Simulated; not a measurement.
# LuTl (P4/mmm): single point with PBEsol+D3(BJ)

Aim: the single point of LuTl with PBEsol+D3(BJ).

Program: an electronic-structure code. These are calculated values, not measurements. Logs are shortened: lines on timing, memory, paths and dates and some standing lists are left out, and cuts for length are marked.

## Step 1: The undisturbed crystal

The structure is tetragonal, space group P4/mmm (No. 123). Conventional cell: a = 3.595 Å, b = 3.595 Å, c = 3.942 Å, α = 90.00°, β = 90.00°, γ = 90.00°. Tl (site symmetry 4/mmm) has 8 Lu at 3.22 Å and 4 Tl at 3.59 Å as nearest neighbours. Lu (site symmetry 4/mmm) is surrounded by 8 Tl at 3.22 Å and 4 Lu at 3.59 Å.

The cell comes from a database or a generator and needn't be the stable form of this composition.

## Step 2: Single point, PBEsol+D3(BJ) (cell strained at random at fixed volume)

Input file run.py:

```python
import json

import ase.io
import numpy as np
from ase.calculators.calculator import CalculationFailed, Calculator
from ase.stress import full_3x3_to_voigt_6_stress
from ase.units import GPa

import dft as az

class DftCalculator(Calculator):
    implemented_properties = ["energy", "free_energy", "forces", "stress", "magmom"]

    def calculate(self, atoms, properties, system_changes):
        super().calculate(atoms, properties, system_changes)
        structure = atoms.copy()
        structure.set_constraint()
        structure.set_momenta(None)
        structure.set_masses(None)
        outcome = (
            az.Crystal.from_ase(structure)
            .calculation()
            .basis(xc_grid=2)
            .kpoints(6, 6, 5)
            .functional("pbesol", dispersion="d3bj")
            .pseudopotentials(kind="nc", accuracy="standard", xc_functional="pbesol")
            .scf(tolerance=2e-10)
            .occupations(method="gaussian", width=0.01)
            .forces()
            .stress()
            .run(threads=2)
        )
        if not outcome.report["converged"]:
            raise CalculationFailed("SCF not converged")
        report = outcome.report
        self.results = {
            "free_energy": report["lagrangian_ev"],
            "energy": report["lagrangian_ev"],
            "forces": np.array(report["forces_ev_ang"]),
            "stress": -GPa * full_3x3_to_voigt_6_stress(report["stress_gpa"]),
            "magmom": report["magnetization_mub"],
        }

np.set_printoptions(precision=5, suppress=True, linewidth=110)
atoms = ase.io.read("POSCAR", format="vasp")
atoms.calc = DftCalculator()
print(f"free energy {atoms.get_potential_energy():.6f} eV")
print("forces (eV/A)", atoms.get_forces(), sep="\n")
print("stress (GPa, Voigt, tension positive)", atoms.get_stress() / GPa, sep="\n")
print(f"moment {atoms.get_magnetic_moment():.4f} muB")
```

Input file POSCAR:

```
LuTl
1.0
    3.5721410000     -0.0093990000      0.0277680000
   -0.0093990000      3.5940200000     -0.0080680000
    0.0304460000     -0.0088460000      3.9678120000
Tl Lu
1 1
Direct
    0.5000000000      0.5000000000      0.5000000000
    0.0000000000      0.0000000000      0.0000000000
```

Potentials or basis: PseudoDojo PBEsol.

The run is started by

```console
$ python run.py
```

What it wrote:

```text
DeckWarning: basis.ecutwfc = 1360.569312 eV, auto-derived from the records' recommended cutoffs: set by Lu (normal level)
PlacementWarning: RAYON_NUM_THREADS=2 ignored (pool sized by the plan → 2); use plan(threads=…)
free energy -8359.410146 eV
forces (eV/A)
[[0. 0. 0.]
 [0. 0. 0.]]
stress (GPa, Voigt, tension positive)
[ 3.84185  4.10068  3.60443 -0.02471  0.21663 -0.12625]
moment 0.0000 muB
```

engine_input.yaml:

```text
crystal:
  lattice:
    - [3.572141, -0.009399, 0.027768]
    - [-0.009399, 3.59402, -0.008068]
    - [0.030446, -0.008846, 3.967812]
  atoms:
    - { symbol: Tl, position: [0.5, 0.49999999999999994, 0.5] }
    - { symbol: Lu, position: [0.0, 0.0, 0.0] }
basis:
  xc_grid: 2
kpoints:
  mp_grid:
    grid: [6, 6, 5]
hamiltonian:
  xc: pbesol
  dispersion: d3bj
  pseudopotentials:
    kind: nc
    accuracy: standard
    xc_functional: pbesol
scf:
  convergence:
    dr2_threshold: 2.0e-10
  occupations:
    method: gaussian
    width: 0.01
output:
  forces: true
  stress: true
```

Run time: 16 s. Hardware: 2 threads of Arm Neoverse V1, shared host; peak memory 0.77 GiB.

What came out:

```yaml
Free_energy: -8359.4101 eV
Pressure: -3.8 GPa
```
